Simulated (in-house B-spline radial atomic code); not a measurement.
# Pu⁷⁵⁺: excited configurations

Wanted: excitation energies of Pu⁷⁵⁺ as differences of total energies (ΔSCF).

Program: in-house B-spline radial atomic code version 1. Level of theory: Dirac-Hartree-Fock, average of configuration, Fermi nucleus, basis-set limit. These are calculated values, not measurements, unless marked.

## (1) What is computed

- element: plutonium (Z = 94)
- charge: +75
- electrons: 19
- configuration: [Ar] 3d1
- Hamiltonian: Dirac-Coulomb
- nucleus: Fermi, rms radius 5.895 fm

Outer shells as boxes (Hund's rule):

[Ar] 3d1
```
[Ar] core
3d [↑ ][  ][  ][  ][  ]
```

The boxes draw the filling by Hund's rule, which heavy ions in jj coupling don't follow; these runs average over all states of the configuration.

The run's settings:

```ini
Z = 94
electrons = 19.0
configuration = [Ar] 3d1
hamiltonian = dirac
method = hf
spin_polarised = False
nucleus = fermi
rms_radius = 5.8948
mass_number = 244
atomic_mass = 244.064204401
speed_of_light = 137.035999084
```

From the earlier run of the reference: total energy -22839.272853 hartree. Levels, eight at most:

```
orbital  occupation  energy (eV)  <r> (bohr)
  2s1/2           2     -29580.0     0.05425
  2p1/2           2     -28793.5     0.04382
  2p3/2           4     -24463.0     0.05401
  3s1/2           2     -11537.4      0.1352
  3p1/2           2     -11214.3      0.1262
  3p3/2           4     -10072.2      0.1419
  3d3/2         0.4     -9716.16      0.1207
  3d5/2         0.6     -9476.79      0.1253
```

## (2) Run with [Ne] 3s2 3p5 3d1 4d1

Settings: those of step 1 with these lines changed.

```diff
@@ -2,3 +2,3 @@
 electrons = 19.0
-configuration = [Ar] 3d1
+configuration = [Ne] 3s2 3p5 3d1 4d1
 hamiltonian = dirac
```

Main fields of the result record, rounded:

```text
status: converged
scf [iteration, energy, orbital gradient]:
  - [1, -22582.4151408, 42.6]
  - [2, -22586.1292922, 19.8]
  - [3, -22646.4845996, 2.01]
  - [4, -22647.1559851, 0.944]
  - [5, -22647.6421527, 0.361]
  - [6, -22647.7085854, 0.277]
  - [7, -22647.7318043, 0.0301]
  - [8, -22647.7345295, 0.0441]
  - [9, -22647.7347797, 0.00308]
  - [10, -22647.7347803, 0.000187]
  - [11, -22647.7347803, 7.3e-05]
  - [12, -22647.7347803, 7.12e-06]
  - [13, -22647.7347803, 1.09e-06]
  - [14, -22647.7347803, 2.06e-07]
energy [hartree]: {"total": -22647.7347803, "kinetic": 29320.2797059, "nuclear": -53869.5691083, "coulomb": 2137.62414203, "exact_exchange": -236.069519918}
breit [hartree]: {"gaunt": 37.59495, "retardation": -3.535387, "frequency_dependence": -1.036079}
qed [hartree]: {"self_energy": 36.74854, "uehling": -9.51875, "wichmann_kroll": 0.5193692}
total_with_corrections [hartree]: -22586.9281938
orbitals [hartree, bohr; first row names the columns]:
  - ["name", "occ", "eps", "<r>"]
  - ["1s1/2", 2.0, -4751.8302, 0.013222]
  - ["2s1/2", 2.0, -1090.4494, 0.05422]
  - ["2p1/2", 2.0, -1061.7245, 0.043821]
  - ["2p3/2", 4.0, -902.3445, 0.054014]
  - ["3s1/2", 2.0, -425.58601, 0.13496]
  - ["3p1/2", 1.6667, -414.26196, 0.12586]
  - ["3p3/2", 3.3333, -372.11937, 0.14147]
  - ["3d3/2", 0.4, -338.11148, 0.11029]
  - ["3d5/2", 0.6, -329.1003, 0.11478]
  - ["4d3/2", 0.4, -216.06672, 0.26273]
  - ["4d5/2", 0.6, -212.75991, 0.26846]
sum_r [bohr^k]: {"-1": 573.2571, "1": 1.768995, "2": 0.2696049}
energy_minus_base [hartree]: 191.538073
energy_minus_base_with_corrections [hartree]: 190.942326
```

It took 0.73 s on 1 thread, shared host.

energy_minus_base is the energy less that of the reference run.

## (3) Configuration [Ar] 6f1

Settings: those of step 2 with these lines changed.

```diff
@@ -2,3 +2,3 @@
 electrons = 19.0
-configuration = [Ne] 3s2 3p5 3d1 4d1
+configuration = [Ar] 6f1
 hamiltonian = dirac
```

Results of the run:

```text
status: converged
scf [iteration, energy, orbital gradient]:
  - [1, -22506.3029268, 16.7]
  - [2, -22569.3339958, 0.505]
  - [3, -22569.4027952, 0.243]
  - [4, -22569.4187144, 0.117]
  - [5, -22569.4235055, 0.00414]
  - [6, -22569.4235123, 1.35e-05]
  - [7, -22569.4235123, 1.79e-07]
energy [hartree]: {"total": -22569.4235123, "kinetic": 29290.9074545, "nuclear": -53712.9718662, "coulomb": 2095.26274942, "exact_exchange": -242.62185003}
breit [hartree]: {"gaunt": 37.88567, "retardation": -3.549027, "frequency_dependence": -1.06681}
qed [hartree]: {"self_energy": 36.84167, "uehling": -9.530437, "wichmann_kroll": 0.5201662}
total_with_corrections [hartree]: -22508.2881873
orbitals [hartree, bohr; first row names the columns]:
  - ["name", "occ", "eps", "<r>"]
  - ["1s1/2", 2.0, -4754.027, 0.013224]
  - ["2s1/2", 2.0, -1093.6015, 0.054217]
  - ["2p1/2", 2.0, -1064.8329, 0.043787]
  - ["2p3/2", 4.0, -905.51545, 0.053953]
  - ["3s1/2", 2.0, -428.44266, 0.13477]
  - ["3p1/2", 2.0, -416.7197, 0.12572]
  - ["3p3/2", 4.0, -374.4002, 0.1413]
  - ["6f5/2", 0.42857, -82.111283, 0.61357]
  - ["6f7/2", 0.57143, -81.693696, 0.61737]
sum_r [bohr^k]: {"-1": 571.5913, "1": 2.140181, "2": 0.6284808}
energy_minus_base [hartree]: 269.849341
energy_minus_base_with_corrections [hartree]: 269.582333
```

Run time: 0.34 s. Hardware: 1 thread, shared host.

## (4) [Ne] 3s2 3p5 3d2

Settings: those of step 3 with these lines changed.

```diff
@@ -2,3 +2,3 @@
 electrons = 19.0
-configuration = [Ar] 6f1
+configuration = [Ne] 3s2 3p5 3d2
 hamiltonian = dirac
```

Results of the run:

```text
status: converged
scf [iteration, energy, orbital gradient]:
  - [1, -22741.0081774, 19.6]
  - [2, -22806.1505931, 0.748]
  - [3, -22806.2766942, 0.356]
  - [4, -22806.3051023, 0.169]
  - [5, -22806.3133415, 0.00844]
  - [6, -22806.3133629, 1.29e-05]
  - [7, -22806.3133629, 1.75e-07]
energy [hartree]: {"total": -22806.3133629, "kinetic": 29480.1654482, "nuclear": -54245.3521725, "coulomb": 2198.83898517, "exact_exchange": -239.965623754}
breit [hartree]: {"gaunt": 37.81429, "retardation": -3.573808, "frequency_dependence": -1.037379}
qed [hartree]: {"self_energy": 36.73959, "uehling": -9.515622, "wichmann_kroll": 0.5192004}
total_with_corrections [hartree]: -22745.3331422
orbitals [hartree, bohr; first row names the columns]:
  - ["name", "occ", "eps", "<r>"]
  - ["1s1/2", 2.0, -4747.7735, 0.013222]
  - ["2s1/2", 2.0, -1086.6165, 0.054243]
  - ["2p1/2", 2.0, -1057.816, 0.043841]
  - ["2p3/2", 4.0, -898.54423, 0.054051]
  - ["3s1/2", 2.0, -423.31447, 0.13529]
  - ["3p1/2", 1.6667, -411.89235, 0.1262]
  - ["3p3/2", 3.3333, -370.00583, 0.14188]
  - ["3d3/2", 0.8, -356.4487, 0.12076]
  - ["3d5/2", 1.2, -347.6859, 0.12539]
sum_r [bohr^k]: {"-1": 577.2547, "1": 1.639743, "2": 0.2129737}
energy_minus_base [hartree]: 32.9594905
energy_minus_base_with_corrections [hartree]: 32.5373778
```

It took 0.38 s on 1 thread, shared host.

Radial density 4πr²n(r) and radial functions P(r) = rR(r):

```csv
r (bohr),4πr²n,3p3/2,3d5/2
0.000939,23.52,0.0123,0.0001
0.00131,35.79,0.0225,0.0002
0.00182,52.63,0.0408,0.0004
0.00253,74.50,0.0731,0.0010
0.00352,100.1,0.1297,0.0026
0.00489,125.2,0.2250,0.0066
0.00680,142.6,0.3809,0.0163
0.00947,144.9,0.6224,0.0396
0.0132,133.2,0.9638,0.0935
0.0183,124.5,1.3696,0.2086
0.0255,139.5,1.7304,0.4448
0.0354,165.1,1.7745,0.8690
0.0493,150.4,1.1466,1.5339
0.0686,96.12,-0.3083,2.3322
0.0954,78.87,-2.0654,2.8970
0.133,79.94,-2.9345,2.7249
0.185,37.07,-2.2266,1.7479
0.257,5.147,-0.8924,0.6633
0.357,0.1465,-0.1598,0.1211
0.497,0.0004765,-0.0095,0.0078
```

Clear maxima of the radial density (full grid of the record): 0.0080, 0.042, 0.11 bohr.

X-ray form factor of the spherical density:

| sinθ/λ (1/Å) | f (electrons) |
| --- | --- |
| 0 | 19.000 |
| 0.1 | 18.984 |
| 0.2 | 18.937 |
| 0.3 | 18.860 |
| 0.4 | 18.751 |
| 0.6 | 18.448 |
| 0.8 | 18.036 |
| 1 | 17.527 |
| 1.4 | 16.279 |
| 1.8 | 14.832 |
| 2.5 | 12.209 |
| 4 | 7.957 |
| 6 | 5.514 |

## (5) Configuration [Ar] 6p1

Settings: those of step 4 with these lines changed.

```diff
@@ -2,3 +2,3 @@
 electrons = 19.0
-configuration = [Ne] 3s2 3p5 3d2
+configuration = [Ar] 6p1
 hamiltonian = dirac
```

Results of the run:

```text
status: converged
scf [iteration, energy, orbital gradient]:
  - [1, -22512.172869, 16.7]
  - [2, -22574.98144, 0.529]
  - [3, -22575.0664463, 0.254]
  - [4, -22575.0859498, 0.122]
  - [5, -22575.0917494, 0.00477]
  - [6, -22575.0917597, 1.27e-05]
  - [7, -22575.0917597, 1.06e-07]
energy [hartree]: {"total": -22575.0917597, "kinetic": 29303.4304201, "nuclear": -53730.492096, "coulomb": 2094.71475318, "exact_exchange": -242.74483695}
breit [hartree]: {"gaunt": 37.96128, "retardation": -3.56222, "frequency_dependence": -1.070585}
qed [hartree]: {"self_energy": 36.85197, "uehling": -9.531408, "wichmann_kroll": 0.5202371}
total_with_corrections [hartree]: -22513.8884595
orbitals [hartree, bohr; first row names the columns]:
  - ["name", "occ", "eps", "<r>"]
  - ["1s1/2", 2.0, -4753.893, 0.013224]
  - ["2s1/2", 2.0, -1093.6263, 0.05422]
  - ["2p1/2", 2.0, -1064.8317, 0.04379]
  - ["2p3/2", 4.0, -905.54381, 0.053956]
  - ["3s1/2", 2.0, -428.53927, 0.13477]
  - ["3p1/2", 2.0, -416.81705, 0.12572]
  - ["3p3/2", 4.0, -374.49781, 0.14129]
  - ["6p1/2", 0.33333, -90.503108, 0.61602]
  - ["6p3/2", 0.66667, -86.059836, 0.64864]
sum_r [bohr^k]: {"-1": 571.7777, "1": 2.162211, "2": 0.6550287}
energy_minus_base [hartree]: 264.181094
energy_minus_base_with_corrections [hartree]: 263.98206
```

Run time: 0.23 s. Hardware: 1 thread, shared host.

## (6) [Ar] 6s1

Settings: those of step 5 with these lines changed.

```diff
@@ -2,3 +2,3 @@
 electrons = 19.0
-configuration = [Ar] 6p1
+configuration = [Ar] 6s1
 hamiltonian = dirac
```

Results of the run:

```text
status: converged
scf [iteration, energy, orbital gradient]:
  - [1, -22516.3784272, 16.8]
  - [2, -22579.2700467, 0.505]
  - [3, -22579.3423232, 0.243]
  - [4, -22579.3590134, 0.117]
  - [5, -22579.3640221, 0.00427]
  - [6, -22579.3640296, 1.23e-05]
  - [7, -22579.3640296, 1.85e-07]
energy [hartree]: {"total": -22579.3640295, "kinetic": 29316.4007856, "nuclear": -53748.1041973, "coulomb": 2095.14006472, "exact_exchange": -242.8006825}
breit [hartree]: {"gaunt": 37.94496, "retardation": -3.557436, "frequency_dependence": -1.066106}
qed [hartree]: {"self_energy": 36.90503, "uehling": -9.546951, "wichmann_kroll": 0.5210114}
total_with_corrections [hartree]: -22518.1294304
orbitals [hartree, bohr; first row names the columns]:
  - ["name", "occ", "eps", "<r>"]
  - ["1s1/2", 2.0, -4753.8886, 0.013224]
  - ["2s1/2", 2.0, -1093.627, 0.054218]
  - ["2p1/2", 2.0, -1064.8122, 0.04379]
  - ["2p3/2", 4.0, -905.52253, 0.053956]
  - ["3s1/2", 2.0, -428.52637, 0.13476]
  - ["3p1/2", 2.0, -416.78192, 0.12572]
  - ["3p3/2", 4.0, -374.46235, 0.1413]
  - ["6s1/2", 1.0, -91.813174, 0.62002]
sum_r [bohr^k]: {"-1": 571.9654, "1": 2.144455, "2": 0.6282664}
energy_minus_base [hartree]: 259.908824
energy_minus_base_with_corrections [hartree]: 259.74109
```

It took 0.21 s on 1 thread, shared host.

## (7) All configurations in order

| net move | configuration | energy above the reference (eV) | with Breit, QED, recoil (eV) | largest <r> (bohr) |
| --- | --- | --- | --- | --- |
| 3p → 3d | [Ne] 3s2 3p5 3d2 | 896.87 | 885.39 | 0.142 |
| 3p → 4d | [Ne] 3s2 3p5 3d1 4d1 | 5212.02 | 5195.81 | 0.268 |
| 3d → 6s | [Ar] 6s1 | 7072.48 | 7067.92 | 0.620 |
| 3d → 6p | [Ar] 6p1 | 7188.73 | 7183.32 | 0.649 |
| 3d → 6f | [Ar] 6f1 | 7342.97 | 7335.71 | 0.617 |

Quantum defects of the promoted electron, δ = n − ζ/√(−2ε) with ζ = 76 and ε its orbital energy in hartree:

| promotion | δ |
| --- | --- |
| 3p → 4d | 0.327 |
| 3d → 6s | 0.392 |
| 3d → 6p | 0.256 |
| 3d → 6f | 0.061 |

The energies run from 896.87 eV (3p → 3d) to 7342.97 eV (3d → 6f). Of those tabulated, the defect is largest for 6s (0.39) and least for 6f (0.06). Two partly filled shells share a symmetry and can mix in the average, which may lower the energy, for: 3p → 4d. These are averages over configurations, without correlation, not spectroscopic levels.
